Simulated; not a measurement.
**C₄H₇F₃: single points with varied inputs**

Aim: run C₄H₇F₃ under a spread of inputs, and see what each costs and gives.

The runs use an electronic-structure code, Gaussian basis; the settings change from run to run.

## (1) The geometry

The structure was relaxed beforehand with PBE0-D4 in a triple-zeta def2 set.

14 atoms, charge 0, spin multiplicity 1.

Atoms are counted from 1 here; the program's logs count them from 0.

Bond lengths: F1–C2 1.387 Å, C2–C3 1.507 Å, C2–H8 1.093 Å, C2–H9 1.093 Å, C3–C4 1.512 Å, C3–H10 1.093 Å, C3–H11 1.094 Å, C4–F5 1.390 Å, C4–C6 1.504 Å, C4–H12 1.097 Å, C6–F7 1.379 Å, C6–H13 1.095 Å, C6–H14 1.093 Å. Angles: F1–C2–C3 109.8°, F1–C2–H8 107.6°, F1–C2–H9 107.7°, C3–C2–H8 111.0°, C3–C2–H9 111.3°, H8–C2–H9 109.3°, C2–C3–C4 112.6°, C2–C3–H10 109.3°, C2–C3–H11 109.4°, C4–C3–H10 108.9°, C4–C3–H11 109.1°, H10–C3–H11 107.4°, C3–C4–F5 108.7°, C3–C4–C6 113.7°, C3–C4–H12 110.3°, F5–C4–C6 109.1°, F5–C4–H12 106.9°, C6–C4–H12 107.9° and more.

## (2) B97/STO-3G

Set apart from the defaults: atoms shaken by 0.03 Å, high accuracy, the search for lower states set to full.

File in.yaml:

```yaml
crystal:
  periodic: [false, false, false]
  atoms:
    - {symbol: F, position_ang: [-2.576276, 0.072798, -0.156981]}
    - {symbol: C, position_ang: [-1.664244, 1.044205, 0.161957]}
    - {symbol: C, position_ang: [-0.348643, 0.361987, 0.623515]}
    - {symbol: C, position_ang: [0.354945, -0.426127, -0.497622]}
    - {symbol: F, position_ang: [0.629253, 0.474548, -1.581107]}
    - {symbol: C, position_ang: [1.619288, -1.098790, -0.094139]}
    - {symbol: F, position_ang: [2.522745, -0.258872, 0.552850]}
    - {symbol: H, position_ang: [-2.090966, 1.609889, 0.930043]}
    - {symbol: H, position_ang: [-1.502700, 1.628030, -0.743816]}
    - {symbol: H, position_ang: [0.361695, 1.221509, 0.856165]}
    - {symbol: H, position_ang: [-0.497289, -0.299708, 1.439147]}
    - {symbol: H, position_ang: [-0.361797, -1.093819, -0.993178]}
    - {symbol: H, position_ang: [1.316831, -1.867595, 0.526890]}
    - {symbol: H, position_ang: [2.172284, -1.497471, -1.027415]}
basis:
  gaussian: {orbitals: STO-3G}
hamiltonian: {xc: {name: B97}}
accuracy: high
scf: {lower_state_search: full}
```

Command:

```sh
dft run in.yaml --threads 4 --pin off --events-out ev --progress --plain --max-ram 11315MiB
```

What it wrote:

```text
Functional definition: B97
  name "B97"
  cite "Becke, J. Chem. Phys. 107, 8554 (1997) doi:10.1063/1.475007"
  parameter cx = 0.1943
  parameter cx0 = 0.8094
  parameter cx1 = 0.5073
  parameter cx2 = 0.7481
  parameter css0 = 0.1737
  parameter css1 = 2.3487
  parameter css2 = -2.4868
  parameter cos0 = 0.9454
  parameter cos1 = 0.7471
  parameter cos2 = -4.5961
  exchange = spin_sum(e_x_unif_s*poly(b97_u_x, cx0, cx1, cx2)) + cx*exact_x
  correlation = spin_sum(e_c_pw_same_spin*poly(b97_u_same, css0, css1, css2))
      + integral(e_c_pw_opposite_spin*poly(b97_u_opposite, cos0, cos1, cos2))
940 factors; integrals over basis functions are off by at most 4.8e-8 eV
mean field evaluation 1: about -12237.4445 eV, gradient 2.3e1 eV
mean field evaluation 2: about -12237.3968 eV, gradient 2.3e1 eV
mean field evaluation 4: about -12239.1402 eV, gradient 1.3e0 eV
mean field evaluation 8: about -12239.1442 eV, gradient 1.3e-2 eV
mean field evaluation 16: about -12239.1442 eV, gradient 7.0e-7 eV
mean field -12239.14420803 eV, -449.7802536551 hartree, gradient 1.8e-8 eV, S^2 0.000000; 0 other end points of the search recorded, 0 dependent functions left out
reference -12239.14420946 eV, -449.7802537079 hartree; 29, 29 occupied and 13, 13 virtual orbitals, 940 factors
Total energy: -12239.14420946 eV, -449.7802537079 hartree
```

It took 5.5 s on 4 threads of Arm Neoverse V2, shared host; peak memory 0.48 GiB.

## (3) BLYP/pcseg-2

Options: atoms shaken by 0.03 Å, D4 dispersion, relativity set to none, the search for lower states set to full.

File in.yaml:

```yaml
crystal:
  periodic: [false, false, false]
  atoms:
    - {symbol: F, position_ang: [-2.525158, 0.046268, -0.224734]}
    - {symbol: C, position_ang: [-1.628187, 1.013826, 0.189727]}
    - {symbol: C, position_ang: [-0.348999, 0.436840, 0.503927]}
    - {symbol: C, position_ang: [0.414636, -0.376203, -0.598122]}
    - {symbol: F, position_ang: [0.681782, 0.521005, -1.561989]}
    - {symbol: C, position_ang: [1.606460, -1.130510, -0.137732]}
    - {symbol: F, position_ang: [2.447941, -0.224196, 0.580877]}
    - {symbol: H, position_ang: [-2.077589, 1.600459, 0.966514]}
    - {symbol: H, position_ang: [-1.480830, 1.682189, -0.732329]}
    - {symbol: H, position_ang: [0.357443, 1.186058, 0.900233]}
    - {symbol: H, position_ang: [-0.549254, -0.254347, 1.419214]}
    - {symbol: H, position_ang: [-0.357587, -1.077221, -0.986321]}
    - {symbol: H, position_ang: [1.322706, -1.959915, 0.511418]}
    - {symbol: H, position_ang: [2.148260, -1.485890, -0.997169]}
basis:
  gaussian: {orbitals: pcseg-2}
hamiltonian: {xc: {name: BLYP}, dispersion: d4, pseudopotentials: {relativity: none}}
scf: {lower_state_search: full}
```

The command is unchanged.

What it wrote:

```text
Functional definition: BLYP
  name "BLYP"
  cite "Becke, Phys. Rev. A 38, 3098 (1988) doi:10.1103/PhysRevA.38.3098"
  cite "Lee, Yang & Parr, Phys. Rev. B 37, 785 (1988) doi:10.1103/PhysRevB.37.785"
  parameter beta = 0.0042
  parameter a = 0.04918
  parameter b = 0.132
  parameter c = 0.2533
  parameter d = 0.349
  exchange = b88_x(beta = beta)
  correlation = lyp_c(a = a, b = b, c = c, d = d)
1469 factors; their error is unknown
mean field evaluation 1: about -12401.5798 eV, gradient 7.6e1 eV
mean field evaluation 2: about -12383.9156 eV, gradient 1.1e2 eV
mean field evaluation 4: about -12414.6244 eV, gradient 7.0e0 eV
mean field evaluation 8: about -12414.7137 eV, gradient 1.9e-1 eV
mean field evaluation 16: about -12414.6249 eV, gradient 6.4e-4 eV
mean field -12414.62489273 eV, -456.2290498730 hartree, gradient 7.5e-5 eV, S^2 0.000000; 0 other end points of the search recorded, 0 dependent functions left out
reference -12414.62528612 eV, -456.2290643297 hartree; 29, 29 occupied and 279, 279 virtual orbitals, 1469 factors
Total energy: -12415.18085949 eV, -456.2494812744 hartree
```

Wall time 3.5 s (4 threads of Arm Neoverse V2, shared host); peak memory 0.43 GiB.

## (4) wPBEh/aug-cc-pVDZ

This run has atoms shaken by 0.08 Å.

File in.yaml:

```yaml
crystal:
  periodic: [false, false, false]
  atoms:
    - {symbol: F, position_ang: [-2.472728, 0.030038, -0.116240]}
    - {symbol: C, position_ang: [-1.631422, 1.104681, 0.257450]}
    - {symbol: C, position_ang: [-0.379747, 0.202234, 0.596086]}
    - {symbol: C, position_ang: [0.462152, -0.435370, -0.595445]}
    - {symbol: F, position_ang: [0.602012, 0.510948, -1.715287]}
    - {symbol: C, position_ang: [1.662341, -1.063727, -0.043128]}
    - {symbol: F, position_ang: [2.455730, -0.154278, 0.507775]}
    - {symbol: H, position_ang: [-2.002326, 1.638411, 0.937669]}
    - {symbol: H, position_ang: [-1.572468, 1.618489, -0.685233]}
    - {symbol: H, position_ang: [0.188661, 1.223951, 0.850653]}
    - {symbol: H, position_ang: [-0.398054, -0.232230, 1.281825]}
    - {symbol: H, position_ang: [-0.359286, -0.979178, -0.974268]}
    - {symbol: H, position_ang: [1.421622, -1.767256, 0.614018]}
    - {symbol: H, position_ang: [2.090080, -1.474886, -0.889656]}
basis:
  gaussian: {orbitals: aug-cc-pVDZ}
hamiltonian: {xc: {name: wPBEh}}
```

Same command.

What it wrote:

```text
Functional definition: wPBEh
  name "wPBEh"
  cite "Heyd, Scuseria & Ernzerhof, J. Chem. Phys. 118, 8207 (2003) doi:10.1063/1.1564060"
  cite "Krukau, Vydrov, Izmaylov & Scuseria, J. Chem. Phys. 125, 224106 (2006) doi:10.1063/1.2404663"
  cite "Heyd & Scuseria, J. Chem. Phys. 120, 7274 (2004) doi:10.1063/1.1668634"
  cite "Ernzerhof & Perdew, J. Chem. Phys. 109, 3313 (1998) doi:10.1063/1.476928"
  cite "Perdew, Burke & Ernzerhof, Phys. Rev. Lett. 77, 3865 (1996) doi:10.1103/PhysRevLett.77.3865"
  parent pbe
  parameter a = 0.25
  parameter omega = 0.11/bohr
  exchange = wpbe_x - a*pbe_x_sr(omega) + a*exact_x_sr(omega)
  correlation = pbe_c
1936 factors; their error is unknown
258 factors; integrals over basis functions are off by at most 2.7e-7 eV
mean field evaluation 1: about -12388.5388 eV, gradient 6.0e1 eV
mean field evaluation 2: about -12386.6485 eV, gradient 6.5e1 eV
mean field evaluation 4: about -12397.0923 eV, gradient 4.9e0 eV
mean field evaluation 8: about -12397.1739 eV, gradient 4.0e-1 eV
mean field evaluation 16: about -12397.1743 eV, gradient 8.3e-5 eV
mean field -12397.17425703 eV, -455.5877508393 hartree, gradient 8.3e-5 eV, S^2 0.000000; 0 other end points of the search recorded, 0 dependent functions left out
reference -12397.17435874 eV, -455.5877545770 hartree; 29, 29 occupied and 195, 195 virtual orbitals, 1936 factors
Total energy: -12397.17435874 eV, -455.5877545770 hartree
```

Wall time 4 s (4 threads of Arm Neoverse V2, shared host); peak memory 0.59 GiB.

## (5) B3LYP5/def2-TZVP

File in.yaml:

```yaml
crystal:
  periodic: [false, false, false]
  atoms:
    - {symbol: F, position_ang: [-2.537195, 0.038481, -0.176573]}
    - {symbol: C, position_ang: [-1.623185, 1.030200, 0.149244]}
    - {symbol: C, position_ang: [-0.319413, 0.405029, 0.572886]}
    - {symbol: C, position_ang: [0.341654, -0.374424, -0.541762]}
    - {symbol: F, position_ang: [0.644159, 0.499425, -1.579466]}
    - {symbol: C, position_ang: [1.596461, -1.087284, -0.117842]}
    - {symbol: F, position_ang: [2.448792, -0.241593, 0.560913]}
    - {symbol: H, position_ang: [-2.054165, 1.624521, 0.959143]}
    - {symbol: H, position_ang: [-1.492098, 1.662667, -0.732267]}
    - {symbol: H, position_ang: [0.363812, 1.188956, 0.910758]}
    - {symbol: H, position_ang: [-0.495904, -0.263433, 1.421194]}
    - {symbol: H, position_ang: [-0.350237, -1.123013, -0.945971]}
    - {symbol: H, position_ang: [1.340348, -1.920313, 0.544870]}
    - {symbol: H, position_ang: [2.124070, -1.468519, -0.996126]}
basis:
  gaussian: {orbitals: def2-TZVP}
hamiltonian: {xc: {name: B3LYP5}}
output: {forces: true}
```

The command is unchanged.

What it wrote:

```text
Functional definition: B3LYP5
  name "B3LYP5"
  cite "Stephens, Devlin, Chabalowski & Frisch, J. Phys. Chem. 98, 11623 (1994) doi:10.1021/j100096a001"
  cite "Becke, Phys. Rev. A 38, 3098 (1988) doi:10.1103/PhysRevA.38.3098"
  cite "Lee, Yang & Parr, Phys. Rev. B 37, 785 (1988) doi:10.1103/PhysRevB.37.785"
  cite "Vosko, Wilk & Nusair, Can. J. Phys. 58, 1200 (1980) doi:10.1139/p80-159"
  parameter a0 = 0.2
  parameter ax = 0.72
  parameter ac = 0.81
  exchange = (1 - a0 - ax)*slater_x + ax*b88_x + a0*exact_x
  correlation = (1 - ac)*vwn5_c + ac*lyp_c
1496 factors; their error is unknown
mean field evaluation 1: about -12404.9719 eV, gradient 5.9e1 eV
mean field evaluation 2: about -12403.2943 eV, gradient 6.5e1 eV
mean field evaluation 4: about -12412.2421 eV, gradient 2.2e0 eV
mean field evaluation 8: about -12412.2552 eV, gradient 3.9e-2 eV
mean field evaluation 16: about -12412.2423 eV, gradient 7.1e-4 eV
mean field -12412.24233743 eV, -456.1414925806 hartree, gradient 4.0e-5 eV, S^2 0.000000; 0 other end points of the search recorded, 0 dependent functions left out
the calculation of the forces begins
reference -12412.24259192 eV, -456.1415019328 hartree; 29, 29 occupied and 230, 230 virtual orbitals, 1496 factors
Total energy: -12412.24259192 eV, -456.1415019328 hartree
Atom 0 at    -2.537195     0.038481    -0.176573 Å, force    -0.320477    -0.304059    -0.104970 eV/Å
Atom 1 at    -1.623185     1.030200     0.149244 Å, force     0.099050     0.432725     0.066279 eV/Å
Atom 2 at    -0.319413     0.405029     0.572886 Å, force     0.063767     0.043661     0.203430 eV/Å
Atom 3 at     0.341654    -0.374424    -0.541762 Å, force    -0.154386    -0.328197     0.140392 eV/Å
Atom 4 at     0.644159     0.499425    -1.579466 Å, force     0.102025     0.277488    -0.359281 eV/Å
Atom 5 at     1.596461    -1.087284    -0.117842 Å, force    -0.091986    -0.394112    -0.184023 eV/Å
Atom 6 at     2.448792    -0.241593     0.560913 Å, force     0.299244     0.250028     0.217811 eV/Å
Atom 7 at    -2.054165     1.624521     0.959143 Å, force    -0.002110    -0.006583    -0.020904 eV/Å
Atom 8 at    -1.492098     1.662667    -0.732267 Å, force    -0.020128    -0.007462     0.028488 eV/Å
Atom 9 at     0.363812     1.188956     0.910758 Å, force    -0.020768    -0.009742     0.003391 eV/Å
Atom 10 at    -0.495904    -0.263433     1.421194 Å, force    -0.001056     0.017075    -0.002745 eV/Å
Atom 11 at    -0.350237    -1.123013    -0.945971 Å, force     0.024895     0.021232    -0.000278 eV/Å
Atom 12 at     1.340348    -1.920313     0.544870 Å, force     0.021676     0.007848    -0.012793 eV/Å
Atom 13 at     2.124070    -1.468519    -0.996126 Å, force     0.000253     0.000098     0.025202 eV/Å
Dipole moment:    -0.040483    -0.165109     0.214729 e Å
```

Wall time 4.9 s (4 threads of Arm Neoverse V2, shared host); peak memory 0.76 GiB.

Largest force 0.465 eV/Å, dipole 1.32 D.

## (6) wB97X/x2c-TZVPPall

Edit in.yaml of step 5 so:

```diff
@@ -18,4 +18,4 @@
 basis:
-  gaussian: {orbitals: def2-TZVP}
-hamiltonian: {xc: {name: B3LYP5}}
+  gaussian: {orbitals: x2c-TZVPPall}
+hamiltonian: {xc: {name: wB97X}}
 output: {forces: true}
```

The command is unchanged.

What it wrote:

```text
Functional definition: wB97X
  name "wB97X"
  cite "Chai & Head-Gordon, J. Chem. Phys. 128, 084106 (2008) doi:10.1063/1.2834918"
  cite "Becke, J. Chem. Phys. 107, 8554 (1997) doi:10.1063/1.475007"
  parameter omega = 0.3/bohr
  parameter cx = 0.157706
  parameter cx1 = 0.726479
  parameter cx2 = 1.04760
  parameter cx3 = -5.70635
  parameter cx4 = 13.2794
  parameter css1 = -4.33879
  parameter css2 = 18.2308
  parameter css3 = -31.7430
  parameter css4 = 17.2901
  parameter cos1 = 2.37031
  parameter cos2 = -11.3995
  parameter cos3 = 6.58405
  parameter cos4 = -3.78132
  # The coefficients of nought are those of the uniform gas.
  exchange = spin_sum(e_x_unif_sr(omega)*poly(b97_u_x, 1 - cx, cx1, cx2, cx3, cx4)) + cx*exact_x_sr(omega)
      + exact_x_lr(omega)
  correlation = spin_sum(e_c_pw_same_spin*poly(b97_u_same, 1, css1, css2, css3, css4))
      + integral(e_c_pw_opposite_spin*poly(b97_u_opposite, 1, cos1, cos2, cos3, cos4))
1601 factors; their error is unknown
384 factors; integrals over basis functions are off by at most 6.2e-6 eV
mean field evaluation 1: about -12420.7512 eV, gradient 4.3e1 eV
mean field evaluation 2: about -12422.3745 eV, gradient 3.7e1 eV
mean field evaluation 4: about -12424.1412 eV, gradient 2.2e0 eV
mean field evaluation 8: about -12424.1570 eV, gradient 9.2e-2 eV
mean field evaluation 16: about -12424.1393 eV, gradient 6.1e-4 eV
mean field -12424.13933552 eV, -456.5786991962 hartree, gradient 3.0e-5 eV, S^2 0.000000; 0 other end points of the search recorded, 0 dependent functions left out
the calculation of the forces begins
reference -12424.13930337 eV, -456.5786980147 hartree; 29, 29 occupied and 286, 286 virtual orbitals, 1601 factors
Total energy: -12424.13930337 eV, -456.5786980147 hartree
Relativity: scalar
Atom 0 at    -2.537195     0.038481    -0.176573 Å, force    -0.125226    -0.150013    -0.046883 eV/Å
Atom 1 at    -1.623185     1.030200     0.149244 Å, force     0.053372     0.273509     0.035343 eV/Å
Atom 2 at    -0.319413     0.405029     0.572886 Å, force     0.076030     0.009247     0.143236 eV/Å
Atom 3 at     0.341654    -0.374424    -0.541762 Å, force    -0.138771    -0.174473     0.063674 eV/Å
Atom 4 at     0.644159     0.499425    -1.579466 Å, force     0.047884     0.120759    -0.136853 eV/Å
Atom 5 at     1.596461    -1.087284    -0.117842 Å, force    -0.033763    -0.250570    -0.114744 eV/Å
Atom 6 at     2.448792    -0.241593     0.560913 Å, force     0.112268     0.127947     0.098839 eV/Å
Atom 7 at    -2.054165     1.624521     0.959143 Å, force     0.016182    -0.039195    -0.051731 eV/Å
Atom 8 at    -1.492098     1.662667    -0.732267 Å, force    -0.012305    -0.038627     0.040891 eV/Å
Atom 9 at     0.363812     1.188956     0.910758 Å, force    -0.035882    -0.038420    -0.023399 eV/Å
Atom 10 at    -0.495904    -0.263433     1.421194 Å, force     0.008646     0.030422    -0.046211 eV/Å
Atom 11 at    -0.350237    -1.123013    -0.945971 Å, force     0.035681     0.050239     0.009952 eV/Å
Atom 12 at     1.340348    -1.920313     0.544870 Å, force     0.019376     0.051428    -0.026541 eV/Å
Atom 13 at     2.124070    -1.468519    -0.996126 Å, force    -0.023491     0.027746     0.054426 eV/Å
Dipole moment:    -0.041148    -0.169027     0.216834 e Å
```

Run time: 16 s. Hardware: 4 threads of Arm Neoverse V2, shared host; peak memory 1.3 GiB.

Largest force 0.281 eV/Å, dipole 1.34 D.

## (7) PBE/cc-pVTZ

This run has unrestricted orbitals, coordinates scaled by 0.92, a grid of angular degree 47, D3(BJ) with three-body dispersion.

File in.yaml:

```yaml
crystal:
  periodic: [false, false, false]
  atoms:
    - {symbol: F, position_ang: [-2.334220, 0.035403, -0.162447]}
    - {symbol: C, position_ang: [-1.493330, 0.947784, 0.137304]}
    - {symbol: C, position_ang: [-0.293860, 0.372626, 0.527055]}
    - {symbol: C, position_ang: [0.314321, -0.344471, -0.498421]}
    - {symbol: F, position_ang: [0.592626, 0.459471, -1.453109]}
    - {symbol: C, position_ang: [1.468744, -1.000301, -0.108415]}
    - {symbol: F, position_ang: [2.252889, -0.222265, 0.516040]}
    - {symbol: H, position_ang: [-1.889832, 1.494559, 0.882412]}
    - {symbol: H, position_ang: [-1.372730, 1.529654, -0.673686]}
    - {symbol: H, position_ang: [0.334707, 1.093839, 0.837897]}
    - {symbol: H, position_ang: [-0.456232, -0.242358, 1.307499]}
    - {symbol: H, position_ang: [-0.322218, -1.033172, -0.870293]}
    - {symbol: H, position_ang: [1.233121, -1.766688, 0.501280]}
    - {symbol: H, position_ang: [1.954144, -1.351037, -0.916436]}
basis:
  gaussian: {orbitals: cc-pVTZ, final_grid: {core_spheres: 20, valence_spheres: 16, degree: 47}}
magnetization: {spin_polarized: true, initial_magnetization: 0}
hamiltonian: {xc: {name: PBE}, dispersion: d3bjatm}
output: {forces: true}
```

Launched as before.

What it wrote:

```text
Functional definition: PBE
  name "PBE"
  cite "Perdew, Burke & Ernzerhof, Phys. Rev. Lett. 77, 3865 (1996) doi:10.1103/PhysRevLett.77.3865"
  parent pbe
  parameter kappa = 0.804
  parameter beta = 0.06672455060314922
  exchange = pbe_x(kappa = kappa, mu = beta*pi^2/3)
  correlation = pbe_c(beta = beta)
1514 factors; their error is unknown
mean field evaluation 1: about -12386.1304 eV, gradient 5.8e1 eV
mean field evaluation 2: about -12372.3629 eV, gradient 7.8e1 eV
mean field evaluation 4: about -12400.2446 eV, gradient 4.7e0 eV
mean field evaluation 8: about -12400.2655 eV, gradient 2.8e-1 eV
mean field evaluation 16: about -12400.2657 eV, gradient 5.5e-5 eV
mean field -12400.26566877 eV, -455.7013581252 hartree, gradient 5.5e-5 eV, S^2 0.000000; 0 other end points of the search recorded, 0 dependent functions left out
the calculation of the forces begins
reference -12400.26570662 eV, -455.7013595163 hartree; 29, 29 occupied and 279, 279 virtual orbitals, 1514 factors
Total energy: -12400.54862196 eV, -455.7117564634 hartree
Atom 0 at    -2.334220     0.035403    -0.162447 Å, force    -4.738404    -4.798245    -1.671265 eV/Å
Atom 1 at    -1.493330     0.947784     0.137304 Å, force     0.257755     1.704202     0.384840 eV/Å
Atom 2 at    -0.293860     0.372626     0.527055 Å, force     0.397804     0.173670     1.268388 eV/Å
Atom 3 at     0.314321    -0.344471    -0.498421 Å, force    -0.883675    -1.399611     0.365994 eV/Å
Atom 4 at     0.592626     0.459471    -1.453109 Å, force     1.503112     4.432013    -5.417486 eV/Å
Atom 5 at     1.468744    -1.000301    -0.108415 Å, force    -0.284884    -2.023634    -0.335404 eV/Å
Atom 6 at     2.252889    -0.222265     0.516040 Å, force     4.594712     4.249078     3.447439 eV/Å
Atom 7 at    -1.889832     1.494559     0.882412 Å, force    -1.475086     2.552682     3.004951 eV/Å
Atom 8 at    -1.372730     1.529654    -0.673686 Å, force     0.605334     2.698474    -3.176499 eV/Å
Atom 9 at     0.334707     1.093839     0.837897 Å, force     2.536691     2.770991     1.348841 eV/Å
Atom 10 at    -0.456232    -0.242358     1.307499 Å, force    -0.633576    -2.297010     3.211295 eV/Å
Atom 11 at    -0.322218    -1.033172    -0.870293 Å, force    -2.653989    -2.958846    -1.313353 eV/Å
Atom 12 at     1.233121    -1.766688     0.501280 Å, force    -1.027114    -3.381205     2.266887 eV/Å
Atom 13 at     1.954144    -1.351037    -0.916436 Å, force     1.801318    -1.722560    -3.384629 eV/Å
Dipole moment:    -0.024241    -0.118534     0.159489 e Å
```

Run time: 9 s. Hardware: 4 threads of Arm Neoverse V2, shared host; peak memory 0.6 GiB.

Largest force 7.159 eV/Å, dipole 0.96 D, ⟨S²⟩ 0.000.

(Continued in part 2 of 2.)
